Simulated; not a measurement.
# NaGeH (singlet): from Hartree-Fock to the top rungs at angle Na2–Ge1–H3 = 154.1°, cc-pVDZ, part 2 of 2

Gaussian basis; cc-pVDZ, core rule «outside noble gas», up to 19 orbitals frozen.

### Step 8. CCSDT(Q) on UHF

File in.yaml:

```yaml
crystal:
  periodic: [false, false, false]
  atoms:
    - {symbol: Ge, position_ang: [0.000000, 0.068621, 0.531091]}
    - {symbol: Na, position_ang: [0.000000, -1.519409, -1.885933]}
    - {symbol: H, position_ang: [0.000000, 1.450788, 1.354843]}
basis:
  gaussian: {orbitals: cc-pVDZ}
magnetization: {spin_polarized: true, initial_magnetization: 0}
correlation: {method: ccsdt_q, electrons: outside_noble_gas}
```

On the command line:

```sh
$ dft run in.yaml --threads 1 --pin off --events-out ev --progress --plain --max-ram 2393MiB
```

The program printed, cut to the lines that bear on the results:

```text
Functional definition: HF
  name "HF"
  cite "Fock, Z. Phys. 61, 126 (1930) doi:10.1007/BF01340294"
  parent pbe
[...]
945 factors; integrals over basis functions are off by at most 1.5e-7 eV
[...]
mean field -60891.69707224 eV, -2237.7285935301 hartree, gradient 1.8e-8 eV, S^2 1.018145; 27 other end points of the search recorded, 0 dependent functions left out
determinant -60891.69707224 eV, -2237.7285935301 hartree, with singles and doubles -60894.25699746 eV, -2237.8226690469 hartree
determinant -60891.69126250 eV, -2237.7283800261 hartree, with singles and doubles -60894.24991166 eV, -2237.8224086485 hartree
determinant -60891.05957673 eV, -2237.7051660023 hartree, with singles and doubles -60893.69510446 eV, -2237.8020198601 hartree
determinant -60890.73165750 eV, -2237.6931151928 hartree, with singles and doubles -60893.09549783 eV, -2237.7799847228 hartree
[...]
determinant -60890.78996588 eV, -2237.6952579861 hartree, with singles and doubles -60893.76154859 eV, -2237.8044616365 hartree
determinant -60890.48919580 eV, -2237.6842048896 hartree, with singles and doubles -60893.41367464 eV, -2237.7916775046 hartree
19 core orbitals not correlated: weight in the atoms' cores, before any rotation towards them, 1.000 or more for the frozen orbitals, at most 0.000 for the correlated occupied ones
reference -60891.69707224 eV, -2237.7285935301 hartree; 3, 3 occupied and 28, 28 virtual orbitals, 945 factors
second order -1.92063316 eV of doubles, -0.00000000 eV of singles
cycle   1  -2.32677757 eV  change   -4.1e-1 eV  update   6.7e-2
[...]
cycle   7  -2.91314978 eV  change   -1.7e-7 eV  update   8.4e-8
perturbative correction -0.03925316 eV, -0.0014425271 hartree
WARN: the results are in doubt because among natural orbitals full CI differs from the method by +0.825 eV
Total energy: -60894.64947518 eV, -2237.8370923371 hartree
In doubt: among natural orbitals full CI differs from the method by +0.825 eV
```

Wall time 51 s (1 thread of Arm Neoverse V1, shared host).

From the report: ⟨S²⟩ of the determinant 1.018 (pure singlet: 0.00); correlation -2.9524 eV; T1 0.031; largest double amplitude 0.52. The determinant of CCSDT(Q) (⟨S²⟩ 1.02) is far from a pure spin state, so its energy mixes those of several spin states; high orders of coupled cluster remove much of that, low ones don't. Mind the lines of doubt at the end of the log.

### Step 9. CCSDTQ on RHF

in.yaml, as its differences from that of step 8:

```diff
@@ -8,3 +8,3 @@
   gaussian: {orbitals: cc-pVDZ}
-magnetization: {spin_polarized: true, initial_magnetization: 0}
-correlation: {method: ccsdt_q, electrons: outside_noble_gas}
+magnetization: {spin_polarized: false}
+correlation: {method: ccsdtq, electrons: outside_noble_gas}
```

Same command.

The program printed, cut to the lines that bear on the results:

```text
Functional definition: HF
  name "HF"
  cite "Fock, Z. Phys. 61, 126 (1930) doi:10.1007/BF01340294"
  parent pbe
[...]
945 factors; integrals over basis functions are off by at most 1.5e-7 eV
[...]
mean field -60890.78996588 eV, -2237.6952579861 hartree, gradient 1.2e-6 eV, S^2 0.000000; 8 other end points of the search recorded, 0 dependent functions left out; unrestricted orbitals would lower it
determinant -60890.78996588 eV, -2237.6952579861 hartree, with singles and doubles -60893.76241095 eV, -2237.8044933278 hartree
determinant -60890.48919580 eV, -2237.6842048896 hartree, with singles and doubles -60893.44516501 eV, -2237.7928347546 hartree
determinant -60890.78996588 eV, -2237.6952579861 hartree, with singles and doubles -60893.77068790 eV, -2237.8047975001 hartree
determinant -60890.48919580 eV, -2237.6842048896 hartree, with singles and doubles -60893.46167703 eV, -2237.7934415601 hartree
[...]
19 core orbitals not correlated: weight in the atoms' cores, before any rotation towards them, 1.000 or more for the frozen orbitals, at most 0.000 for the correlated occupied ones
reference -60890.78996588 eV, -2237.6952579861 hartree; 3, 3 occupied and 28, 28 virtual orbitals, 945 factors
second order -2.27699281 eV of doubles, -0.00000000 eV of singles
cycle   1  -2.71442183 eV  change   -4.4e-1 eV  update   8.0e-2
[...]
cycle  34  -3.15765061 eV  change   -2.5e-8 eV  update   6.9e-7
Total energy: -60893.94761649 eV, -2237.8112995058 hartree
```

It took 40 s on 1 thread of Arm Neoverse V1, shared host.

From the report: correlation -3.1577 eV; T1 0.044; largest double amplitude 0.26.

### Step 10. CASSCF and MRCISD+Q, 2 electrons in 2 orbitals

in.yaml, as its differences from that of step 9:

```diff
@@ -8,3 +8,2 @@
   gaussian: {orbitals: cc-pVDZ}
-magnetization: {spin_polarized: false}
-correlation: {method: ccsdtq, electrons: outside_noble_gas}
+correlation: {method: fic_mrcisd_q, electrons: outside_noble_gas, active_space: {window: {electrons: 2, orbitals: 2}}}
```

Same command.

The program printed, cut to the lines that bear on the results:

```text
Functional definition: HF
  name "HF"
  cite "Fock, Z. Phys. 61, 126 (1930) doi:10.1007/BF01340294"
  parent pbe
[...]
538 factors; integrals over basis functions are off by at most 1.3e-3 eV
[...]
mean field -60890.78989346 eV, -2237.6952553249 hartree, gradient 1.5e-6 eV, S^2 0.000000; 8 other end points of the search recorded, 0 dependent functions left out; unrestricted orbitals would lower it
reference -60890.78989346 eV, -2237.6952553249 hartree; 22, 22 occupied and 28, 28 virtual orbitals, 538 factors
state -60891.22207273 eV, -2237.7111376200 hartree
contracted CI cycle   1: correlation 0.00000000 eV, 0.0000000000 hartree, residual 9.55e0 eV
contracted CI cycle   2: correlation -2.27463382 eV, -0.0835912512 hartree, residual 2.01e0 eV
contracted CI cycle   3: correlation -2.39997466 eV, -0.0881974421 hartree, residual 7.75e-1 eV
[...]
contracted CI cycle   6: correlation -2.49395478 eV, -0.0916511479 hartree, residual 1.40e-1 eV
contracted CI cycle   7: correlation -2.49482984 eV, -0.0916833057 hartree, residual 6.80e-2 eV
contracted CI cycle   8: correlation -2.49499961 eV, -0.0916895446 hartree, residual 3.03e-2 eV
contracted CI cycle   9: correlation -2.49503256 eV, -0.0916907553 hartree, residual 1.30e-2 eV
contracted CI cycle  10: correlation -2.49503868 eV, -0.0916909802 hartree, residual 5.46e-3 eV
contracted CI cycle  11: correlation -2.49503979 eV, -0.0916910212 hartree, residual 2.73e-3 eV
contracted CI cycle  12: correlation -2.49504014 eV, -0.0916910341 hartree, residual 1.49e-3 eV
contracted CI cycle  13: correlation -2.49504023 eV, -0.0916910373 hartree, residual 6.48e-4 eV
state -60891.17386596 eV, -2237.7093660538 hartree; corrected -60893.88632677 eV, -2237.8090471501 hartree
state -60891.22207273 eV, -2237.7111376200 hartree; corrected -60893.92435436 eV, -2237.8104446385 hartree
Total energy: -60893.92435436 eV, -2237.8104446385 hartree
```

It took 4.7 s on 1 thread of Arm Neoverse V1, shared host.

From the report: 4 determinants; active occupations 1.97, 0.03.

### Step 11. CASSCF and NEVPT2, 2 electrons in 2 orbitals

in.yaml, as its differences from that of step 10:

```diff
@@ -8,2 +8,2 @@
   gaussian: {orbitals: cc-pVDZ}
-correlation: {method: fic_mrcisd_q, electrons: outside_noble_gas, active_space: {window: {electrons: 2, orbitals: 2}}}
+correlation: {method: sc_nevpt2, electrons: outside_noble_gas, active_space: {window: {electrons: 2, orbitals: 2}}}
```

The command is unchanged.

The program printed, cut to the lines that bear on the results:

```text
Functional definition: HF
  name "HF"
  cite "Fock, Z. Phys. 61, 126 (1930) doi:10.1007/BF01340294"
  parent pbe
[...]
538 factors; integrals over basis functions are off by at most 1.3e-3 eV
[...]
mean field -60890.78989346 eV, -2237.6952553249 hartree, gradient 1.5e-6 eV, S^2 0.000000; 8 other end points of the search recorded, 0 dependent functions left out; unrestricted orbitals would lower it
reference -60890.78989346 eV, -2237.6952553249 hartree; 22, 22 occupied and 28, 28 virtual orbitals, 538 factors
state -60891.22207273 eV, -2237.7111376200 hartree
state -60891.22207273 eV, -2237.7111376200 hartree; corrected -60893.09139340 eV, -2237.7798338876 hartree
state -60891.17386596 eV, -2237.7093660538 hartree
state -60891.17386596 eV, -2237.7093660538 hartree; corrected -60893.15747878 eV, -2237.7822624806 hartree
state -60891.17386596 eV, -2237.7093660538 hartree; corrected -60893.15747878 eV, -2237.7822624806 hartree
the orbitals are reached from a further start. From the first start the search ends at -60891.22206834 eV, -2237.7111374587 hartree
WARN: the results are in doubt because another end's mean lies 0.048 eV lower, and its corrected mean 0.066 eV higher
Total energy: -60893.15747878 eV, -2237.7822624806 hartree
In doubt: another end's mean lies 0.048 eV lower, and its corrected mean 0.066 eV higher
```

It took 4.6 s on 1 thread of Arm Neoverse V1, shared host.

From the report: 4 determinants; active occupations 1.82, 0.18. The program marks this result as in doubt; its last lines say why.

### Step 12. Misses and costs

The yardstick is RCCSDTQ, where the cluster series has nearly closed. Rows without a time are mean-field rows or come out of runs for another level: lower rungs of the coupled-cluster runs, CASSCF and MRCISD of the multireference runs, or the Hartree-Fock search.

Differences are taken before rounding.

```csv
method,energy from the lowest RHF (kJ/mol),from RCCSDTQ (kJ/mol),time
RHF,0.0,+304.7,
RMP2,-219.7,+85.0,
CISD,-270.0,+34.7,2 s
RCCSD,-287.6,+17.1,
RCCSD(T),-298.1,+6.6,2.9 s
BCCD(T),-297.9,+6.8,3 s
RCCSDT,-302.8,+1.9,
RCCSDT(Q),-304.4,+0.3,6 s
RCCSDTQ,-304.7,0,40 s
CASSCF pair,-41.7,+263.0,
MRCISD pair,-276.7,+27.9,
MRCISD+Q pair,-302.4,+2.2,4.7 s
```

Among the levels timed on like hardware and quicker than the yardstick, those that no quicker one beats, quickest first: CISD (2 s, +34.7 kJ/mol); RCCSD(T) (2.9 s, +6.6 kJ/mol); MRCISD+Q pair (4.7 s, +2.2 kJ/mol); RCCSDT(Q) (6 s, +0.3 kJ/mol).

Not comparable, so not listed: CASSCF and NEVPT2, 2 electrons in 2 orbitals (they don't share determinant, frozen orbitals or solution with the rows shown, or repeat one).

Left out of the table: UHF, UMP2, UCCSD, UCCSD(T), UCCSDT, UCCSDT(Q) (another determinant or state than the rows shown). 


### Step 13. Summary of results

This closing draws on all 2 parts.

```
                         quantity                             value
      RCCSDTQ from the RHF energy                        -3.1577 eV
                RMP2 from RCCSDTQ                      +85.0 kJ/mol
               RCCSD from RCCSDTQ                      +17.1 kJ/mol
            RCCSD(T) from RCCSDTQ                       +6.6 kJ/mol
           RCCSDT(Q) from RCCSDTQ                       +0.3 kJ/mol
       MRCISD+Q pair from RCCSDTQ                       +2.2 kJ/mol
levels within 1 kcal/mol (43 meV)  RCCSDT, RCCSDT(Q), MRCISD+Q pair
                    T1 diagnostic                             0.038
```

**Reading.** RCCSD(T) lands +6.6 kJ/mol from the yardstick (2.2 % of the correlation energy). These misses are within one basis, not against nature.

The restricted and unrestricted ladders end 0.70 eV apart at CCSDT(Q), which points to two states or an unsound top rung; rows of one don't measure the error of the other.

For cost: RCCSDT(Q) gets within 0.3 kJ/mol in 6 s, where RCCSDTQ took 40 s; the quickest level in the cost chart, CISD, takes 2 s and misses by 34.7 kJ/mol.
